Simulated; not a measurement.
# GaNHCl (triplet): PBE, r2SCAN, PBE0, B3LYP, CAM-B3LYP over vertical spin and charge gaps and displaced geometries, cc-pVDZ, part 2 of 3

Gaussian basis; cc-pVDZ, all electrons in the functionals.

## 15. r2SCAN, displaced geometry v2

Contents of in.yaml:

```yaml
crystal:
  periodic: [false, false, false]
  atoms:
    - {symbol: Cl, position_ang: [0.070453, 0.348156, 1.614522]}
    - {symbol: N, position_ang: [-0.094421, 1.055308, -1.748295]}
    - {symbol: Ga, position_ang: [-0.017800, -0.397108, -0.430960]}
    - {symbol: H, position_ang: [0.065308, 0.558559, -2.682673]}
basis:
  gaussian: {orbitals: cc-pVDZ}
magnetization: {spin_polarized: true, initial_magnetization: 2}
hamiltonian: {xc: {name: r2SCAN}}
output: {forces: true}
```

Command:

```
> dft run in.yaml --threads 1 --pin off --events-out ev --progress --plain --max-ram 2393MiB
```

The log of the run:

```text
Functional definition: r2SCAN
  name "r2SCAN"
  cite "Furness, Kaplan, Ning, Perdew & Sun, J. Phys. Chem. Lett. 11, 8208 (2020) doi:10.1021/acs.jpclett.0c02405"
  cite "Furness, Kaplan, Ning, Perdew & Sun, J. Phys. Chem. Lett. 11, 9248 (2020) doi:10.1021/acs.jpclett.0c03077"
  parent r2scan
  parameter k0 = 0.174
  parameter k1 = 0.065
  parameter a1 = 4.9479
  exchange = r2scan_x(k0 = k0, k1 = k1, a1 = a1)
  correlation = r2scan_c
700 factors; integrals over basis functions are off by at most 4.2e-4 eV
mean field evaluation 1: about -66390.9024 eV, gradient 4.6e1 eV
mean field evaluation 2: about -66264.9746 eV, gradient 1.0e2 eV
mean field evaluation 4: about -66402.8489 eV, gradient 8.3e0 eV
mean field evaluation 8: about -66403.3418 eV, gradient 1.0e-1 eV
mean field evaluation 16: about -66403.3400 eV, gradient 4.2e-4 eV
mean field -66403.34001008 eV, -2440.2777355699 hartree, gradient 3.0e-5 eV, S^2 2.013185; 0 other end points of the search recorded, 0 dependent functions left out
the calculation of the forces begins
reference -66403.34002166 eV, -2440.2777359955 hartree; 29, 27 occupied and 35, 37 virtual orbitals, 700 factors
Total energy: -66403.34002166 eV, -2440.2777359955 hartree
Atom 0 at     0.070453     0.348156     1.614522 Å, force     0.008561     0.069946     0.211410 eV/Å
Atom 1 at    -0.094421     1.055308    -1.748295 Å, force     0.168396    -0.599739    -0.877452 eV/Å
Atom 2 at    -0.017800    -0.397108    -0.430960 Å, force    -0.020978    -0.069070    -0.068035 eV/Å
Atom 3 at     0.065308     0.558559    -2.682673 Å, force    -0.155979     0.598863     0.734077 eV/Å
Dipole moment:     0.018758    -0.323163    -0.563199 e Å
```

Wall time 6 s (1 thread of Arm Neoverse V2, shared host).

From the report: ⟨S²⟩ of the determinant 2.013 (pure triplet: 2.00).

From charge 0, triplet: +0.4 kcal/mol.

## 16. PBE0, charge 0, triplet

Contents of in.yaml:

```yaml
crystal:
  periodic: [false, false, false]
  atoms:
    - {symbol: Cl, position_ang: [0.000000, 0.334515, 1.618034]}
    - {symbol: N, position_ang: [0.000000, 1.033293, -1.756376]}
    - {symbol: Ga, position_ang: [0.000000, -0.386699, -0.430861]}
    - {symbol: H, position_ang: [0.000000, 0.624237, -2.700788]}
basis:
  gaussian: {orbitals: cc-pVDZ}
magnetization: {spin_polarized: true, initial_magnetization: 2}
hamiltonian: {xc: {name: PBE0}}
output: {forces: true, orbitals: {seedname: orbitals}}
```

Same command.

The log of the run:

```text
Functional definition: PBE0
  name "PBE0"
  cite "Adamo & Barone, J. Chem. Phys. 110, 6158 (1999) doi:10.1063/1.478522"
  cite "Perdew, Burke & Ernzerhof, Phys. Rev. Lett. 77, 3865 (1996) doi:10.1103/PhysRevLett.77.3865"
  parent pbe
  parameter a = 0.25
  parameter kappa = 0.804
  parameter beta = 0.06672455060314922
  exchange = (1 - a)*pbe_x(kappa = kappa, mu = beta*pi^2/3) + a*exact_x
  correlation = pbe_c(beta = beta)
698 factors; integrals over basis functions are off by at most 1.4e-3 eV
mean field evaluation 1: about -66388.3037 eV, gradient 2.8e1 eV
mean field evaluation 2: about -66372.1298 eV, gradient 5.7e1 eV
mean field evaluation 4: about -66392.3741 eV, gradient 3.7e0 eV
mean field evaluation 8: about -66392.5146 eV, gradient 3.2e-1 eV
mean field evaluation 16: about -66392.5156 eV, gradient 1.8e-4 eV
mean field -66392.51564989 eV, -2439.8799476700 hartree, gradient 1.1e-5 eV, S^2 2.011100; 1 other end points of the search recorded, 0 dependent functions left out
the calculation of the forces begins
reference -66392.51567429 eV, -2439.8799485669 hartree; 29, 27 occupied and 35, 37 virtual orbitals, 698 factors
Total energy: -66392.51567429 eV, -2439.8799485669 hartree
Atom 0 at     0.000000     0.334515     1.618034 Å, force     0.000000     0.120794     0.276570 eV/Å
Atom 1 at     0.000000     1.033293    -1.756376 Å, force     0.000000     0.338026     0.208107 eV/Å
Atom 2 at     0.000000    -0.386699    -0.430861 Å, force    -0.000000    -0.298763    -0.156050 eV/Å
Atom 3 at     0.000000     0.624237    -2.700788 Å, force     0.000000    -0.160058    -0.328627 eV/Å
Dipole moment:    -0.000000    -0.308991    -0.581227 e Å
```

It took 3.7 s on 1 thread of Arm Neoverse V2, shared host.

From the report: ⟨S²⟩ of the determinant 2.011 (pure triplet: 2.00).

## 17. PBE0, charge 0, singlet

in.yaml, as its differences from that of step 16:

```diff
@@ -9,4 +9,4 @@
   gaussian: {orbitals: cc-pVDZ}
-magnetization: {spin_polarized: true, initial_magnetization: 2}
+magnetization: {spin_polarized: true, initial_magnetization: 0}
 hamiltonian: {xc: {name: PBE0}}
-output: {forces: true, orbitals: {seedname: orbitals}}
+output: {orbitals: {seedname: orbitals}}
```

Launched as before.

The log of the run, shortened:

```text
Functional definition: PBE0
  name "PBE0"
  cite "Adamo & Barone, J. Chem. Phys. 110, 6158 (1999) doi:10.1063/1.478522"
  cite "Perdew, Burke & Ernzerhof, Phys. Rev. Lett. 77, 3865 (1996) doi:10.1103/PhysRevLett.77.3865"
  parent pbe
[...]
698 factors; integrals over basis functions are off by at most 1.4e-3 eV
[...]
mean field -66392.40231560 eV, -2439.8757827117 hartree, gradient 2.3e-6 eV, S^2 0.651064; 10 other end points of the search recorded, 0 dependent functions left out
reference -66392.40233999 eV, -2439.8757836081 hartree; 28, 28 occupied and 36, 36 virtual orbitals, 698 factors
Total energy: -66392.40233999 eV, -2439.8757836081 hartree
```

Wall time 18 s (1 thread of Arm Neoverse V2, shared host).

From the report: ⟨S²⟩ of the determinant 0.651 (pure singlet: 0.00). The determinant of PBE0 (⟨S²⟩ 0.65) is far from a pure spin state, so its energy mixes those of several spin states; that is harmless only where they are near-degenerate.

From charge 0, triplet: +2.6 kcal/mol.

## 18. PBE0, charge 0, quintet

in.yaml, as its differences from that of step 17:

```diff
@@ -9,4 +9,4 @@
   gaussian: {orbitals: cc-pVDZ}
-magnetization: {spin_polarized: true, initial_magnetization: 0}
+magnetization: {spin_polarized: true, initial_magnetization: 4}
 hamiltonian: {xc: {name: PBE0}}
-output: {orbitals: {seedname: orbitals}}
+output: {forces: true, orbitals: {seedname: orbitals}}
```

Same command.

The log of the run:

```text
Functional definition: PBE0
  name "PBE0"
  cite "Adamo & Barone, J. Chem. Phys. 110, 6158 (1999) doi:10.1063/1.478522"
  cite "Perdew, Burke & Ernzerhof, Phys. Rev. Lett. 77, 3865 (1996) doi:10.1103/PhysRevLett.77.3865"
  parent pbe
  parameter a = 0.25
  parameter kappa = 0.804
  parameter beta = 0.06672455060314922
  exchange = (1 - a)*pbe_x(kappa = kappa, mu = beta*pi^2/3) + a*exact_x
  correlation = pbe_c(beta = beta)
698 factors; integrals over basis functions are off by at most 1.4e-3 eV
mean field evaluation 1: about -66380.3226 eV, gradient 3.2e1 eV
mean field evaluation 2: about -66355.9989 eV, gradient 6.8e1 eV
mean field evaluation 4: about -66387.0231 eV, gradient 7.6e0 eV
mean field evaluation 8: about -66387.4850 eV, gradient 5.4e-1 eV
mean field evaluation 16: about -66387.4892 eV, gradient 6.4e-3 eV
mean field evaluation 32: about -66387.4892 eV, gradient 5.6e-6 eV
mean field evaluation 64: about -66382.6525 eV, gradient 2.2e1 eV
mean field -66387.48922194 eV, -2439.6952298500 hartree, gradient 5.7e-6 eV, S^2 6.008100; 7 other end points of the search recorded, 0 dependent functions left out
the calculation of the forces begins
reference -66387.48924953 eV, -2439.6952308639 hartree; 30, 26 occupied and 34, 38 virtual orbitals, 698 factors
Total energy: -66387.48924953 eV, -2439.6952308639 hartree
Atom 0 at     0.000000     0.334515     1.618034 Å, force     0.000000     0.362620     0.531439 eV/Å
Atom 1 at     0.000000     1.033293    -1.756376 Å, force     0.000000     1.910819    -1.839852 eV/Å
Atom 2 at     0.000000    -0.386699    -0.430861 Å, force    -0.000000    -2.836932     2.138971 eV/Å
Atom 3 at     0.000000     0.624237    -2.700788 Å, force     0.000000     0.563492    -0.830558 eV/Å
Dipole moment:    -0.000000     0.300706    -1.050112 e Å
```

It took 12 s on 1 thread of Arm Neoverse V2, shared host.

From the report: ⟨S²⟩ of the determinant 6.008 (pure quintet: 6.00).

From charge 0, triplet: +115.9 kcal/mol.

The fields below are evaluated on a grid from the run's orbitals.

Frontier orbitals at PBE0/cc-pVDZ (alpha spin), with the share of their density that lies nearest to each atom:

```
orbital  energy (eV)                      lies on
 HOMO-1        -7.06  Ga3 65 %; Cl1 21 %; N2 10 %
   HOMO        -3.40   Ga3 79 %; Cl1 10 %; N2 8 %
   LUMO        -0.04   H4 48 %; Ga3 25 %; N2 22 %
```

ELF in a plane through or near 4 of the atoms.

Ten even steps from ' ' (0.00) to '@' (0.99):
```
                                                        
                            ..                          
                        ::------::..                    
                      ..--======--::                    
                      ::====----::::                    
                      ..::::..............::::..        
                        ::..--==::....::--====--..      
            --##%%++..  ..::**--**..--**##%%##++--      
          ::##@@@@@@==::....**++++..++##%%%%%%**==..    
          ==%%@@@@@@##**==..--++::::##++==%%%%##++..    
          --%%@@@@@@++::%%**......==##--##--####++..    
          ..++%%%%%%--==%%%%....::**##==##--##**==..    
            ..==++##====%%%%::  ::++%%++--**%%**--      
                ..++##%%%%**..  ..==##%%%%%%##==::      
                ..==**##**==    ..--**######++::..      
                  ..::--::..      ..--====--::          
                                    ..::::..            
                                                        
                                                        
                                                        
```
The map spans 10.0 Å across and 6.6 Å up, centred on the molecule. Atoms in the plane (x, y in Å): Cl1 (2.4, -0.3), N2 (-1.0, -0.5), Ga3 (0.5, 0.7), H4 (-1.9, 0.1).

On the surface of density 0.002 e/bohr³ the electrostatic potential runs from -1.06 V near Cl1 to 3.25 V near H4.

The spin density lies nearest to N2 47 %; Ga3 40 %; Cl1 8 %.

## 19. PBE0, charge 1, doublet

in.yaml, as its differences from that of step 18:

```diff
@@ -9,3 +9,4 @@
   gaussian: {orbitals: cc-pVDZ}
-magnetization: {spin_polarized: true, initial_magnetization: 4}
+total_charge: 1
+magnetization: {spin_polarized: true, initial_magnetization: 1}
 hamiltonian: {xc: {name: PBE0}}
```

The command is unchanged.

The log of the run:

```text
Functional definition: PBE0
  name "PBE0"
  cite "Adamo & Barone, J. Chem. Phys. 110, 6158 (1999) doi:10.1063/1.478522"
  cite "Perdew, Burke & Ernzerhof, Phys. Rev. Lett. 77, 3865 (1996) doi:10.1103/PhysRevLett.77.3865"
  parent pbe
  parameter a = 0.25
  parameter kappa = 0.804
  parameter beta = 0.06672455060314922
  exchange = (1 - a)*pbe_x(kappa = kappa, mu = beta*pi^2/3) + a*exact_x
  correlation = pbe_c(beta = beta)
698 factors; integrals over basis functions are off by at most 1.4e-3 eV
mean field evaluation 1: about -66363.4814 eV, gradient 6.0e1 eV
mean field evaluation 2: about -66241.8462 eV, gradient 1.0e2 eV
mean field evaluation 4: about -66378.8893 eV, gradient 2.6e1 eV
mean field evaluation 8: about -66383.7797 eV, gradient 4.4e-1 eV
mean field evaluation 16: about -66383.8573 eV, gradient 7.9e-2 eV
mean field evaluation 32: about -66383.8575 eV, gradient 2.4e-5 eV
mean field -66383.85753750 eV, -2439.5617679084 hartree, gradient 2.4e-5 eV, S^2 0.848964; 2 other end points of the search recorded, 0 dependent functions left out
the calculation of the forces begins
reference -66383.85756156 eV, -2439.5617687926 hartree; 28, 27 occupied and 36, 37 virtual orbitals, 698 factors
Total energy: -66383.85756156 eV, -2439.5617687926 hartree
Atom 0 at     0.000000     0.334515     1.618034 Å, force     0.000000    -1.041426    -1.154244 eV/Å
Atom 1 at     0.000000     1.033293    -1.756376 Å, force    -0.000000    -1.178118     0.542566 eV/Å
Atom 2 at     0.000000    -0.386699    -0.430861 Å, force    -0.000000     2.098853     1.387298 eV/Å
Atom 3 at     0.000000     0.624237    -2.700788 Å, force     0.000000     0.120691    -0.775621 eV/Å
Dipole moment:    -0.000000    -0.521220    -0.924690 e Å
```

Wall time 4.9 s (1 thread of Arm Neoverse V2, shared host).

From the report: ⟨S²⟩ of the determinant 0.849 (pure doublet: 0.75).

From charge 0, triplet: +199.7 kcal/mol.

## 20. PBE0, charge 1, quartet

in.yaml, as its differences from that of step 19:

```diff
@@ -10,4 +10,4 @@
 total_charge: 1
-magnetization: {spin_polarized: true, initial_magnetization: 1}
+magnetization: {spin_polarized: true, initial_magnetization: 3}
 hamiltonian: {xc: {name: PBE0}}
-output: {forces: true, orbitals: {seedname: orbitals}}
+output: {orbitals: {seedname: orbitals}}
```

Same command.

The log of the run, shortened:

```text
Functional definition: PBE0
  name "PBE0"
  cite "Adamo & Barone, J. Chem. Phys. 110, 6158 (1999) doi:10.1063/1.478522"
  cite "Perdew, Burke & Ernzerhof, Phys. Rev. Lett. 77, 3865 (1996) doi:10.1103/PhysRevLett.77.3865"
  parent pbe
[...]
698 factors; integrals over basis functions are off by at most 1.4e-3 eV
[...]
mean field -66382.03145101 eV, -2439.4946604677 hartree, gradient 1.6e-5 eV, S^2 3.760024; 7 other end points of the search recorded, 0 dependent functions left out
reference -66382.03147500 eV, -2439.4946613492 hartree; 29, 26 occupied and 35, 38 virtual orbitals, 698 factors
Total energy: -66382.03147500 eV, -2439.4946613492 hartree
```

Wall time 13 s (1 thread of Arm Neoverse V2, shared host).

From the report: ⟨S²⟩ of the determinant 3.760 (pure quartet: 3.75).

From charge 0, triplet: +241.8 kcal/mol.

## 21. PBE0, displaced geometry v1

Contents of in.yaml:

```yaml
crystal:
  periodic: [false, false, false]
  atoms:
    - {symbol: Cl, position_ang: [-0.026777, 0.311520, 1.650725]}
    - {symbol: N, position_ang: [-0.027610, 0.994155, -1.734838]}
    - {symbol: Ga, position_ang: [0.020354, -0.366527, -0.451936]}
    - {symbol: H, position_ang: [-0.082423, 0.581595, -2.692061]}
basis:
  gaussian: {orbitals: cc-pVDZ}
magnetization: {spin_polarized: true, initial_magnetization: 2}
hamiltonian: {xc: {name: PBE0}}
output: {forces: true, orbitals: {seedname: orbitals}}
```

Same command.

The log of the run:

```text
Functional definition: PBE0
  name "PBE0"
  cite "Adamo & Barone, J. Chem. Phys. 110, 6158 (1999) doi:10.1063/1.478522"
  cite "Perdew, Burke & Ernzerhof, Phys. Rev. Lett. 77, 3865 (1996) doi:10.1103/PhysRevLett.77.3865"
  parent pbe
  parameter a = 0.25
  parameter kappa = 0.804
  parameter beta = 0.06672455060314922
  exchange = (1 - a)*pbe_x(kappa = kappa, mu = beta*pi^2/3) + a*exact_x
  correlation = pbe_c(beta = beta)
699 factors; integrals over basis functions are off by at most 1.5e-3 eV
mean field evaluation 1: about -66387.1187 eV, gradient 3.1e1 eV
mean field evaluation 2: about -66362.1461 eV, gradient 6.8e1 eV
mean field evaluation 4: about -66392.3396 eV, gradient 3.3e0 eV
mean field evaluation 8: about -66392.4639 eV, gradient 3.6e-1 eV
mean field evaluation 16: about -66392.4651 eV, gradient 1.1e-3 eV
mean field -66392.46514181 eV, -2439.8780915322 hartree, gradient 7.1e-5 eV, S^2 2.009209; 2 other end points of the search recorded, 0 dependent functions left out
the calculation of the forces begins
reference -66392.46516634 eV, -2439.8780924339 hartree; 29, 27 occupied and 35, 37 virtual orbitals, 699 factors
Total energy: -66392.46516634 eV, -2439.8780924339 hartree
Atom 0 at    -0.026777     0.311520     1.650725 Å, force     0.002835    -0.010811    -0.200247 eV/Å
Atom 1 at    -0.027610     0.994155    -1.734838 Å, force    -0.050476     0.817809    -1.069288 eV/Å
Atom 2 at     0.020354    -0.366527    -0.451936 Å, force     0.032054    -0.935994     1.027085 eV/Å
Atom 3 at    -0.082423     0.581595    -2.692061 Å, force     0.015586     0.128996     0.242450 eV/Å
Dipole moment:    -0.000565    -0.295149    -0.641564 e Å
```

It took 3.9 s on 1 thread of Arm Neoverse V2, shared host.

From the report: ⟨S²⟩ of the determinant 2.009 (pure triplet: 2.00).

From charge 0, triplet: +1.2 kcal/mol.

## 22. PBE0, displaced geometry v2

Contents of in.yaml:

```yaml
crystal:
  periodic: [false, false, false]
  atoms:
    - {symbol: Cl, position_ang: [0.070453, 0.348156, 1.614522]}
    - {symbol: N, position_ang: [-0.094421, 1.055308, -1.748295]}
    - {symbol: Ga, position_ang: [-0.017800, -0.397108, -0.430960]}
    - {symbol: H, position_ang: [0.065308, 0.558559, -2.682673]}
basis:
  gaussian: {orbitals: cc-pVDZ}
magnetization: {spin_polarized: true, initial_magnetization: 2}
hamiltonian: {xc: {name: PBE0}}
output: {forces: true, orbitals: {seedname: orbitals}}
```

Same command.

The log of the run:

```text
Functional definition: PBE0
  name "PBE0"
  cite "Adamo & Barone, J. Chem. Phys. 110, 6158 (1999) doi:10.1063/1.478522"
  cite "Perdew, Burke & Ernzerhof, Phys. Rev. Lett. 77, 3865 (1996) doi:10.1103/PhysRevLett.77.3865"
  parent pbe
  parameter a = 0.25
  parameter kappa = 0.804
  parameter beta = 0.06672455060314922
  exchange = (1 - a)*pbe_x(kappa = kappa, mu = beta*pi^2/3) + a*exact_x
  correlation = pbe_c(beta = beta)
700 factors; integrals over basis functions are off by at most 4.2e-4 eV
mean field evaluation 1: about -66388.7325 eV, gradient 2.6e1 eV
mean field evaluation 2: about -66375.6494 eV, gradient 5.3e1 eV
mean field evaluation 4: about -66392.3615 eV, gradient 3.6e0 eV
mean field evaluation 8: about -66392.4956 eV, gradient 3.0e-1 eV
mean field evaluation 16: about -66392.4965 eV, gradient 7.7e-4 eV
mean field -66392.49654255 eV, -2439.8792454881 hartree, gradient 4.5e-5 eV, S^2 2.011975; 0 other end points of the search recorded, 0 dependent functions left out
the calculation of the forces begins
reference -66392.49656701 eV, -2439.8792463871 hartree; 29, 27 occupied and 35, 37 virtual orbitals, 700 factors
Total energy: -66392.49656701 eV, -2439.8792463871 hartree
Atom 0 at     0.070453     0.348156     1.614522 Å, force     0.008135     0.053964     0.223640 eV/Å
Atom 1 at    -0.094421     1.055308    -1.748295 Å, force     0.181456    -0.618650    -1.006367 eV/Å
Atom 2 at    -0.017800    -0.397108    -0.430960 Å, force    -0.017186    -0.069215    -0.047042 eV/Å
Atom 3 at     0.065308     0.558559    -2.682673 Å, force    -0.172405     0.633901     0.829769 eV/Å
Dipole moment:     0.018989    -0.340877    -0.573285 e Å
```

Run time: 3.8 s. Hardware: 1 thread of Arm Neoverse V2, shared host.

From the report: ⟨S²⟩ of the determinant 2.012 (pure triplet: 2.00).

From charge 0, triplet: +0.4 kcal/mol.

## 23. B3LYP, charge 0, triplet

Contents of in.yaml:

```yaml
crystal:
  periodic: [false, false, false]
  atoms:
    - {symbol: Cl, position_ang: [0.000000, 0.334515, 1.618034]}
    - {symbol: N, position_ang: [0.000000, 1.033293, -1.756376]}
    - {symbol: Ga, position_ang: [0.000000, -0.386699, -0.430861]}
    - {symbol: H, position_ang: [0.000000, 0.624237, -2.700788]}
basis:
  gaussian: {orbitals: cc-pVDZ}
magnetization: {spin_polarized: true, initial_magnetization: 2}
hamiltonian: {xc: {name: B3LYP}}
```

Launched as before.

The log of the run, shortened:

```text
Functional definition: B3LYP
  name "B3LYP"
  cite "Stephens, Devlin, Chabalowski & Frisch, J. Phys. Chem. 98, 11623 (1994) doi:10.1021/j100096a001"
  cite "Becke, Phys. Rev. A 38, 3098 (1988) doi:10.1103/PhysRevA.38.3098"
  cite "Lee, Yang & Parr, Phys. Rev. B 37, 785 (1988) doi:10.1103/PhysRevB.37.785"
  cite "Vosko, Wilk & Nusair, Can. J. Phys. 58, 1200 (1980) doi:10.1139/p80-159"
[...]
698 factors; integrals over basis functions are off by at most 1.4e-3 eV
[...]
mean field -66406.96493693 eV, -2440.4109491747 hartree, gradient 3.4e-5 eV, S^2 2.009349; 1 other end points of the search recorded, 0 dependent functions left out
reference -66406.96514482 eV, -2440.4109568147 hartree; 29, 27 occupied and 35, 37 virtual orbitals, 698 factors
Total energy: -66406.96514482 eV, -2440.4109568147 hartree
```

It took 3 s on 1 thread of Arm Neoverse V2, shared host.

From the report: ⟨S²⟩ of the determinant 2.009 (pure triplet: 2.00).

## 24. B3LYP, charge 0, singlet

in.yaml, as its differences from that of step 23:

```diff
@@ -9,3 +9,3 @@
   gaussian: {orbitals: cc-pVDZ}
-magnetization: {spin_polarized: true, initial_magnetization: 2}
+magnetization: {spin_polarized: true, initial_magnetization: 0}
 hamiltonian: {xc: {name: B3LYP}}
```

Launched as before.

The log of the run, shortened:

```text
Functional definition: B3LYP
  name "B3LYP"
  cite "Stephens, Devlin, Chabalowski & Frisch, J. Phys. Chem. 98, 11623 (1994) doi:10.1021/j100096a001"
  cite "Becke, Phys. Rev. A 38, 3098 (1988) doi:10.1103/PhysRevA.38.3098"
  cite "Lee, Yang & Parr, Phys. Rev. B 37, 785 (1988) doi:10.1103/PhysRevB.37.785"
  cite "Vosko, Wilk & Nusair, Can. J. Phys. 58, 1200 (1980) doi:10.1139/p80-159"
[...]
698 factors; integrals over basis functions are off by at most 1.4e-3 eV
[...]
mean field -66406.96594579 eV, -2440.4109862497 hartree, gradient 2.8e-6 eV, S^2 0.514495; 8 other end points of the search recorded, 0 dependent functions left out
reference -66406.96615281 eV, -2440.4109938574 hartree; 28, 28 occupied and 36, 36 virtual orbitals, 698 factors
Total energy: -66406.96615281 eV, -2440.4109938574 hartree
```

It took 15 s on 1 thread of Arm Neoverse V2, shared host.

From the report: ⟨S²⟩ of the determinant 0.514 (pure singlet: 0.00). The determinant of B3LYP (⟨S²⟩ 0.51) is far from a pure spin state, so its energy mixes those of several spin states; that is harmless only where they are near-degenerate.

From charge 0, triplet: 0.0 kcal/mol.

(Continued in part 3 of 3.)
